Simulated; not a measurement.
# BH6N: lattice vibrations and screening, part 4 of 4

Aim: for BH6N, relax the cell, relax to small forces and stress and get the zone-centre modes.

DFT PBEsol, scalar-relativistic, plane waves, PAW.

## (6) Zone-centre modes

Contents of input.yaml:

```yaml
crystal:
  lattice:
    - [5.1931636854, 0.0, 0.0]
    - [0.0, 4.7356239223, 0.0]
    - [0.0, 0.0, 5.1444068913]
  atoms:
    - { symbol: B, position: [0.0, 0.1621622132, -0.0001603404] }
    - { symbol: B, position: [0.5, 0.8378377868, 0.4998396596] }
    - { symbol: H, position: [0.0, 0.4502928837, 0.3338795507] }
    - { symbol: H, position: [0.5, 0.5497071163, 0.8338795507] }
    - { symbol: H, position: [0.1608907457, 0.1523743022, 0.3900581396] }
    - { symbol: H, position: [0.3391092543, 0.8476256978, 0.8900581396] }
    - { symbol: H, position: [0.8391092543, 0.1523743022, 0.3900581396] }
    - { symbol: H, position: [0.6608907457, 0.8476256978, 0.8900581396] }
    - { symbol: H, position: [0.0, 0.9021361274, 0.981196313] }
    - { symbol: H, position: [0.5, 0.0978638726, 0.481196313] }
    - { symbol: H, position: [0.193789805, 0.2601233825, 0.8976441326] }
    - { symbol: H, position: [0.306210195, 0.7398766175, 0.3976441326] }
    - { symbol: H, position: [0.806210195, 0.2601233825, 0.8976441326] }
    - { symbol: H, position: [0.693789805, 0.7398766175, 0.3976441326] }
    - { symbol: "N", position: [0.0, 0.2361699756, 0.2986799323] }
    - { symbol: "N", position: [0.5, 0.7638300244, 0.7986799323] }
basis:
  ecutwfc: 420
kpoints:
  mp_grid: { grid: [6, 6, 6] }
hamiltonian:
  xc: pbesol
scf:
  occupations: { method: fixed }
output:
  eigenvalues: true
phonons:
  method: dfpt
  dielectric: true
  rigid_motions: translations
  eigenvectors: true
```

Command:

```
$ dft run input.yaml --threads 8 --pin off --max-ram 22528MiB --backend cpu --events-out ev --progress --plain --runs-dir out
```

Log:

```text
Warning: RAYON_NUM_THREADS=8 ignored (pool sized by the plan → 8); use --threads N
[... 8 set-up lines as earlier in the session ...]
Crystal: 16 atoms, lattice volume = 126.516 Å³
Basis set: ecut = 420 eV, 2459 PW (Γ), exchange–correlation on 72×64×72 points (8 copies of the dense FFT grid, shifted against one another)
Bands: 30, of which v1, the nominal top of the filled ones, is band 14 counted from 1 (13 counted from 0)
[... 1 set-up line as earlier in the session ...]
k-points: 112 of 216 (irreducible under 1 space group operation, time reversal used)
[... 12 set-up lines as earlier in the session ...]
SCF iter   1: F=—  HF=-1254.762705 eV  |F-HF|=—  |Δ(HF+E_count)|=         —  Δρ=5.78e-3  dr2=2.70e-2  ethr=1.77e-3  ⟨swp⟩=5.1  Hψ=13303  notcnv=0  defer=1558
preconditioner: auto → Resta (q_TF=auto, 2.122 Å⁻¹)  ε∞=2.2  [insulator: Δε(μ)=5.856 eV  Ē_g=15.953 eV  n_scr=18 (ndim 8)  ℏωp=17.5 eV  f_vac=0.057  ε∞_Penn≈2.2]
SCF iter   2: F=—  HF=-1254.757530 eV  |F-HF|=—  |Δ(HF+E_count)|=   5.17e-3  Δρ=2.76e-3  dr2=6.28e-3  ethr=9.64e-5  ⟨swp⟩=2.1  Hψ=4560  notcnv=0  defer=1568
SCF iter   3: F=—  HF=-1254.756970 eV  |F-HF|=—  |Δ(HF+E_count)|=   5.61e-4  Δρ=6.71e-4  dr2=5.21e-4  ethr=2.24e-5  ⟨swp⟩=3.0  Hψ=3917  notcnv=0  defer=1568
SCF iter   4: F=—  HF=-1254.756848 eV  |F-HF|=—  |Δ(HF+E_count)|=   1.21e-4  Δρ=1.67e-4  dr2=2.39e-5  ethr=1.86e-6  ⟨swp⟩=2.1  Hψ=3460  notcnv=0  defer=1533
SCF iter   5: F=—  HF=-1254.756887 eV  |F-HF|=—  |Δ(HF+E_count)|=   3.90e-5  Δρ=5.78e-5  dr2=4.92e-6  ethr=8.55e-8  ⟨swp⟩=2.0  Hψ=3675  notcnv=0  defer=1307
SCF iter   6: F=—  HF=-1254.756887 eV  |F-HF|=—  |Δ(HF+E_count)|=   5.21e-7  Δρ=1.15e-5  dr2=1.61e-7  ethr=1.76e-8  ⟨swp⟩=2.5  Hψ=3617  notcnv=0  defer=1126
SCF iter   7: F=—  HF=-1254.756887 eV  |F-HF|=—  |Δ(HF+E_count)|=   2.26e-7  Δρ=2.99e-6  dr2=1.76e-8  ethr=5.76e-10  ⟨swp⟩=2.0  Hψ=3567  notcnv=0  defer=1126
SCF iter   8: F=—  HF=-1254.756887 eV  |F-HF|=—  |Δ(HF+E_count)|=   1.32e-8  Δρ=7.02e-7  dr2=6.73e-10  ethr=6.28e-11  ⟨swp⟩=2.0  Hψ=3598  notcnv=0  defer=1126
SCF iter   9: F=-1254.756887 eV  HF=-1254.756887 eV  |F-HF|=3.32e-11  |Δ(HF+E_count)|=   1.06e-9  Δρ=1.12e-7  dr2=1.69e-11  ethr=1.00e-12  ⟨swp⟩=14.0  Hψ=24533  notcnv=0
SCF 1 converged in 9 iterations: F = -1254.756887 eV  dr2 = 1.69e-11
DFPT response loops at Γ: preconditioner auto → none (the input reference at scf.mixing.eps_inf says where Resta's filter doesn't serve); β = 0.50; Broyden in place of MSR1
SCF converged after 9 iterations
Free energy (F): -1254.756887 eV
Harris-Foulkes:  -1254.756887 eV  (|F-HF|=3.32e-11)
Internal energy: -1254.756887 eV  (E = F + TS)
E sigma→0 (E₀):  -1254.756887 eV
Fermi energy:    -1.820013 eV
--- Per-component energies (eV) ---
  E_band       = -206.674518
  E_kinetic    = 526.549524
  E_local      = -1226.909087  (includes V_loc(G=0)·N_el)
  E_nonlocal   = 134.070566
  E_hartree    = 387.859567
  E_xc         = -286.425566
  E_vxc        = -362.452807  (∫ρ·V_xc dr)
  E_paw        = -403.908422  (= ΣΔE_a)
  E_vpaw       = -53.637255  (= ΣTr[D̂ρ^β])
  E_aug_tail   = -0.014587  (compensation charges beyond the density's cutoff)
  E_ewald      = -386.064502
  E_core_change = 0.085620  (= ΣΔE_core)
  E_smearing   = -0.000000  (= −TS)
  E_closure    = -0.000000  (closes the sum)
  Σ components = -1254.756887   (vs F -1254.756887, Δ=0.00e0)
--- Band table (eV; the first three rows and the last of 112) ---
  k-point 0: bands = ["-18.1654", "-17.9985", "-8.3368", "-8.3103", "-8.3003", "-7.7580", "-7.6673", "-7.5980", "-5.3631", "-4.4040", "-2.9790", "-2.3572", "-1.9427", "-1.8200", "4.2121", "4.7176", "6.0428", "6.3310", "6.7323", "6.8232", "7.0488", "8.0861", "8.4306", "9.4953", "10.7911", "10.8363", "11.0231", "11.1019", "11.8505", "12.8264"]
[... 3 lines left out ...]
--- Phonons (Γ-DFPT): 18 representative perturbations + reference, on 112 of 216 k-points (Σ response iterations 54) ---
  k mesh reduced under 1 symmetry operation, with k and −k counted as one. Each operation leaves every solved perturbation unchanged. A smaller set is not considered because the run solves the response to a homogeneous field
  ASR residual: 5.472e-5 → 0.000e0 eV/Å²; symmetrization residual: 8.553e-7 eV/Å²
  ASR residual per site (eV/Å²): 4.34e-5 4.34e-5 3.91e-5 3.91e-5 3.34e-5 3.34e-5 3.34e-5 3.34e-5 3.10e-5 3.10e-5 2.23e-5 2.23e-5 2.23e-5 2.23e-5 5.47e-5 5.47e-5
  Γ frequencies (cm⁻¹): 0.00 0.00 0.00 92.55 96.61 140.92 150.45 175.88 183.33 201.60 242.24 259.30 358.72 375.84 713.58 725.60 727.31 728.08 838.28 842.81 1039.56 1059.44 1063.08 1067.93 1103.01 1112.58 1130.08 1134.69 1182.60 1184.46 1361.66 1389.24 1535.10 1543.16 1579.80 1593.05 2300.58 2314.83 2361.69 2368.97 2381.75 2385.93 3198.77 3216.46 3237.94 3238.33 3365.86 3368.58
  ε∞ (high-frequency dielectric tensor):
        2.593115    -0.000000    -0.000000
       -0.000000     2.429451    -0.000000
       -0.000000    -0.000000     2.344487
  ε⁰ (static dielectric tensor: ions relaxed, cell fixed):
        6.643896    -0.000000    -0.000000
       -0.000000     4.351664    -0.000000
       -0.000000    -0.000000     2.900180
  ε⁰ − ε∞ (ionic part):
        4.050782    -0.000000    -0.000000
       -0.000000     1.922212    -0.000000
       -0.000000    -0.000000     0.555693
  softest optical mode at Γ: 92.55 cm⁻¹; the repairs (sum rule, projections) moved no ω² at Γ by more than (4.69 cm⁻¹)²
  Born effective charges Z* (e; rows j = field, columns β = displacement):
    site 0:
         0.37232   -0.00000   -0.00000
        -0.00000    0.39059    0.03252
        -0.00000    0.06688    0.80905
    site 1:
         0.37232   -0.00000   -0.00000
        -0.00000    0.39059   -0.03252
        -0.00000   -0.06688    0.80905
    site 2:
         0.40920   -0.00000   -0.00000
        -0.00000    0.43561   -0.03014
        -0.00000    0.03444    0.22443
    site 3:
         0.40920   -0.00000   -0.00000
        -0.00000    0.43561    0.03014
        -0.00000   -0.03444    0.22443
    site 4:
         0.62378   -0.20753    0.12163
        -0.24208    0.34048   -0.07440
         0.15379   -0.07967    0.25045
    site 5:
         0.62378   -0.20753   -0.12163
        -0.24208    0.34048    0.07440
        -0.15379    0.07967    0.25045
    site 6:
         0.62378    0.20753   -0.12163
         0.24208    0.34048   -0.07440
        -0.15379   -0.07967    0.25045
    site 7:
         0.62378    0.20753    0.12163
         0.24208    0.34048    0.07440
         0.15379    0.07967    0.25045
    site 8:
        -0.25550    0.00000    0.00000
         0.00000   -0.53598    0.01968
         0.00000   -0.08762   -0.20584
    site 9:
        -0.25550    0.00000    0.00000
         0.00000   -0.53598   -0.01968
         0.00000    0.08762   -0.20584
    site 10:
        -0.48114   -0.18972    0.09976
        -0.14811   -0.22631    0.02347
         0.16510    0.06187   -0.26631
    site 11:
        -0.48114   -0.18972   -0.09976
        -0.14811   -0.22631   -0.02347
        -0.16510   -0.06187   -0.26631
    site 12:
        -0.48114    0.18972   -0.09976
         0.14811   -0.22631    0.02347
        -0.16510    0.06187   -0.26631
    site 13:
        -0.48114    0.18972    0.09976
         0.14811   -0.22631   -0.02347
         0.16510   -0.06187   -0.26631
    site 14:
        -0.81131    0.00000    0.00000
         0.00000   -0.51855    0.01361
         0.00000   -0.05052   -0.79592
    site 15:
        -0.81131    0.00000    0.00000
         0.00000   -0.51855   -0.01361
         0.00000    0.05052   -0.79592
  Z* charge neutrality: 1.230e-5 e pre-enforcement
  k-mesh period / interband length: 28.4 Å / 0.98 Å = 28.90 at k = (0.0000, 0.0000, 0.3333), direct gap 6.247 eV — 14 or more, which is no proof of convergence
  optical modes at Γ without the LO–TO term, one row a degenerate level:
      ω (cm⁻¹)  modes    IR ((D/Å)²/amu)
         92.55      1             0.0000
         96.61      1             0.2111
        140.92      1             0.0000
        150.45      1             0.0205
        175.88      1             0.0016
        183.33      1             6.8049
        201.60      1             4.2516
        242.24      1             0.0000
        259.30      1             0.1639
        358.72      1             2.6212
        375.84      1             0.0000
        713.58      1             0.1244
        725.60      1             0.0580
        727.31      1             0.0000
        728.08      1             0.4384
        838.28      1             0.0004
        842.81      1             0.0427
       1039.56      1             0.5109
       1059.44      1             5.1180
       1063.08      1             0.0000
       1067.93      1             2.0506
       1103.01      1             4.9915
       1112.58      1             0.0004
       1130.08      1             0.5666
       1134.69      1             0.8321
       1182.60      1             1.0023
       1184.46      1             0.0000
       1361.66      1             5.1998
       1389.24      1             0.6410
       1535.10      1             2.8535
       1543.16      1             0.0000
       1579.80      1             0.0247
       1593.05      1             0.5612
       2300.58      1             2.9146
       2314.83      1             9.4188
       2361.69      1             5.8704
       2368.97      1            10.0447
       2381.75      1            23.4334
       2385.93      1             0.0000
       3198.77      1             6.9872
       3216.46      1             6.8547
       3237.94      1             0.0000
       3238.33      1            37.2975
       3365.86      1             0.0077
       3368.58      1            11.8701
  optical modes at Γ + LO–TO along q̂ = [1.0000, 0.0000, 0.0000]:
      ω (cm⁻¹)  modes    IR ((D/Å)²/amu)
         92.55      1             0.0000
         96.61      1             0.2111
        140.92      1             0.0000
        150.45      1             0.0205
        175.88      1             0.0016
        201.60      1             4.2516
        242.24      1             0.0000
        248.96      1             1.5786
        267.76      1             1.7211
        375.84      1             0.0000
        390.26      1             4.5388
        713.58      1             0.1244
        725.60      1             0.0580
        727.31      1             0.0000
        730.04      1             0.4422
        838.28      1             0.0004
        842.81      1             0.0427
       1039.56      1             0.5109
       1063.08      1             0.0000
       1067.93      1             2.0506
       1074.43      1             4.7023
       1103.01      1             4.9915
       1112.58      1             0.0004
       1130.08      1             0.5666
       1134.69      1             0.8321
       1184.46      1             0.0000
       1185.60      1             1.1932
       1361.66      1             5.1998
       1389.24      1             0.6410
       1541.04      1             2.7704
       1543.16      1             0.0000
       1579.80      1             0.0247
       1593.05      1             0.5612
       2300.58      1             2.9146
       2314.83      1             9.4188
       2361.69      1             5.8704
       2368.97      1            10.0447
       2385.93      1             0.0000
       2412.70      1            22.1775
       3198.77      1             6.9872
       3216.46      1             6.8547
       3237.94      1             0.0000
       3277.20      1            40.6090
       3365.86      1             0.0077
       3368.58      1            11.8701
  optical modes at Γ + LO–TO along q̂ = [0.0000, 1.0000, 0.0000]:
      ω (cm⁻¹)  modes    IR ((D/Å)²/amu)
         92.55      1             0.0000
         96.61      1             0.2111
        140.92      1             0.0000
        150.62      1             0.0028
        175.88      1             0.0016
        183.33      1             6.8049
        242.24      1             0.0000
        259.30      1             0.1639
        261.79      1             3.7908
        358.72      1             2.6212
        375.84      1             0.0000
        714.18      1             0.1216
        725.60      1             0.0580
        727.31      1             0.0000
        728.08      1             0.4384
        838.28      1             0.0004
        842.81      1             0.0427
       1039.56      1             0.5109
       1059.44      1             5.1180
       1063.08      1             0.0000
       1074.15      1             1.7888
       1103.01      1             4.9915
       1112.58      1             0.0004
       1130.08      1             0.5666
       1137.40      1             0.9416
       1182.60      1             1.0023
       1184.46      1             0.0000
       1361.66      1             5.1998
       1390.82      1             0.6211
       1535.10      1             2.8535
       1543.16      1             0.0000
       1579.80      1             0.0247
       1594.24      1             0.5319
       2300.58      1             2.9146
       2325.26      1             4.8758
       2361.69      1             5.8704
       2381.75      1            23.4334
       2385.93      1             0.0000
       2386.85      1            14.1100
       3198.77      1             6.9872
       3223.48      1             6.1637
       3237.94      1             0.0000
       3238.33      1            37.2975
       3365.86      1             0.0077
       3381.73      1            13.7217
  optical modes at Γ + LO–TO along q̂ = [0.0000, 0.0000, 1.0000]:
      ω (cm⁻¹)  modes    IR ((D/Å)²/amu)
         92.55      1             0.0000
        103.67      1             0.1827
        140.92      1             0.0000
        150.45      1             0.0205
        175.91      1             0.0016
        183.33      1             6.8049
        201.60      1             4.2516
        242.24      1             0.0000
        259.30      1             0.1639
        358.72      1             2.6212
        375.84      1             0.0000
        713.58      1             0.1244
        725.86      1             0.0472
        727.31      1             0.0000
        728.08      1             0.4384
        838.28      1             0.0004
        842.97      1             0.0331
       1040.86      1             0.2767
       1059.44      1             5.1180
       1063.08      1             0.0000
       1067.93      1             2.0506
       1112.58      1             0.0004
       1116.58      1             3.1425
       1133.42      1             1.7572
       1134.69      1             0.8321
       1182.60      1             1.0023
       1184.46      1             0.0000
       1375.91      1             5.6379
       1389.24      1             0.6410
       1535.10      1             2.8535
       1543.16      1             0.0000
       1579.86      1             0.0283
       1593.05      1             0.5612
       2304.55      1             2.1960
       2314.83      1             9.4188
       2368.97      1            10.0447
       2371.31      1             6.7623
       2381.75      1            23.4334
       2385.93      1             0.0000
       3206.79      1             7.3127
       3216.46      1             6.8547
       3237.94      1             0.0000
       3238.33      1            37.2975
       3365.87      1             0.0088
       3368.58      1            11.8701
```

Wall time 50 s (8 threads of Intel Xeon 6975P-C (Granite Rapids), shared host); peak memory 1.6 GiB.

Optical levels at the zone centre, without the three acoustic modes and without the macroscopic field of LO modes (i: imaginary):

```
cm⁻¹    meV  modes  IR intensity ((D/Å)²/amu)
  93   11.5      1                       0.00
  97   12.0      1                       0.21
 141   17.5      1                       0.00
 150   18.7      1                       0.02
 176   21.8      1                       0.00
 183   22.7      1                       6.80
 202   25.0      1                       4.25
 242   30.0      1                       0.00
 259   32.1      1                       0.16
 359   44.5      1                       2.62
 376   46.6      1                       0.00
 714   88.5      1                       0.12
 726   90.0      1                       0.06
 727   90.2      1                       0.00
 728   90.3      1                       0.44
 838  103.9      1                       0.00
 843  104.5      1                       0.04
1040  128.9      1                       0.51
1059  131.4      1                       5.12
1063  131.8      1                       0.00
1068  132.4      1                       2.05
1103  136.8      1                       4.99
1113  137.9      1                       0.00
1130  140.1      1                       0.57
1135  140.7      1                       0.83
1183  146.6      1                       1.00
1184  146.9      1                       0.00
1362  168.8      1                       5.20
1389  172.2      1                       0.64
1535  190.3      1                       2.85
1543  191.3      1                       0.00
1580  195.9      1                       0.02
1593  197.5      1                       0.56
2301  285.2      1                       2.91
2315  287.0      1                       9.42
2362  292.8      1                       5.87
2369  293.7      1                      10.04
2382  295.3      1                      23.43
2386  295.8      1                       0.00
3199  396.6      1                       6.99
3216  398.8      1                       6.85
3238  401.5      1                       0.00
3238  401.5      1                      37.30
3366  417.3      1                       0.01
3369  417.7      1                      11.87
```

Displacements in the lowest optical mode (93 cm⁻¹), eigenvector over the root of the mass, scaled so that the longest move is 1.

```
atom      x      y      z
  B1   0.44   0.00   0.00
  B2  -0.44   0.00   0.00
  H3  -0.47   0.00   0.00
  H4   0.47   0.00   0.00
  H5  -0.72  -0.05   0.42
  H6   0.72   0.05   0.42
  H7  -0.72   0.05  -0.42
  H8   0.72  -0.05  -0.42
  H9   0.43   0.00   0.00
 H10  -0.43   0.00   0.00
 H11   0.79  -0.07   0.61
 H12  -0.79   0.07   0.61
 H13   0.79   0.07  -0.61
 H14  -0.79  -0.07  -0.61
 N15  -0.46   0.00   0.00
 N16   0.46   0.00   0.00
```

Displacements in the highest mode (3369 cm⁻¹), eigenvector over the root of the mass, scaled so that the longest move is 1.

```
atom      x      y      z
  B1   0.00   0.00   0.00
  B2   0.00   0.00   0.00
  H3   0.00  -0.99  -0.16
  H4   0.00  -0.99   0.16
  H5   0.12  -0.04   0.07
  H6   0.12  -0.04  -0.07
  H7  -0.12  -0.04   0.07
  H8  -0.12  -0.04  -0.07
  H9   0.00  -0.02   0.00
 H10   0.00  -0.02   0.00
 H11  -0.01  -0.01   0.00
 H12  -0.01  -0.01   0.00
 H13   0.01  -0.01   0.00
 H14   0.01  -0.01   0.00
 N15   0.00   0.08   0.00
 N16   0.00   0.08   0.00
```

Diagonal Born charges in e, distinct sites:

```
atom   Z*xx   Z*yy   Z*zz   mean
  B1   0.37   0.39   0.81   0.52
  H3   0.41   0.44   0.22   0.36
  H5   0.62   0.34   0.25   0.40
  H9  -0.26  -0.54  -0.21  -0.33
 H11  -0.48  -0.23  -0.27  -0.32
 N15  -0.81  -0.52  -0.80  -0.71
```

Each polar mode adds Δε = (4.92064×10⁷/V)·S/ν² along x (S its oscillator strength in e²/amu, ν in cm⁻¹, V = 126.52 Å³):

```
ν (cm⁻¹)    S_xx    Δε
   183.3  0.2950  3.41
   259.3  0.0071  0.04
   358.7  0.1136  0.34
   728.1  0.0190  0.01
  1059.4  0.2218  0.08
  1182.6  0.0435  0.01
  1535.1  0.1237  0.02
  2381.8  1.0157  0.07
  3238.3  1.6167  0.06
```

The sum is 4.05; with ε∞,xx = 2.59 that makes 6.64, and the run's static tensor has 6.64.

For a wave vector along x the longitudinal modes lie at 249, 268, 390, 730, 1074, 1186, 1541, 2413, 3277 cm⁻¹. The Lyddane–Sachs–Teller product Π(ν_LO/ν_TO)² = 2.56 matches ε0/ε∞ = 2.56.

## (7) Results

This closing draws on all 4 parts. Changes of volume or cell count from the first structure of part 1.

| quantity | value |
| --- | --- |
| relaxed cell | a = 5.193 Å, b = 4.736 Å, c = 5.144 Å, α = 90.00°, β = 90.00°, γ = 90.00° |
| space group (0.01 Å) | Pmn2_1 (No. 31) |
| volume | 7.91 Å³/atom |
| formation energy (elements from runs with the same settings, not shown) | -0.32 eV/atom |
| optical modes at Γ (without the LO field) | 93 to 3369 cm⁻¹ |
| ε∞, principal values | 2.34, 2.43, 2.59 |
| ε0 with the ions free | 2.9, 4.4, 6.6 |
| mean Born charges | B +0.52, H -0.33 to +0.40, N -0.71 e |
| LO modes for q along x | 249, 268, 390, 730, 1074, 1186, 1541, 2413, 3277 cm⁻¹ |

What this shows: Relaxation lowered the volume by 3.8 %. The shape changed too: the edges of the input's cell moved by -3.7, -3.1, +3.2 %. All optical modes at Γ are real, so no distortion that keeps the cell lowers the energy to second order; that says nothing of other wave vectors. Of the static screening, 47 % comes from the ions' motion, most of it from the mode at 183 cm⁻¹.
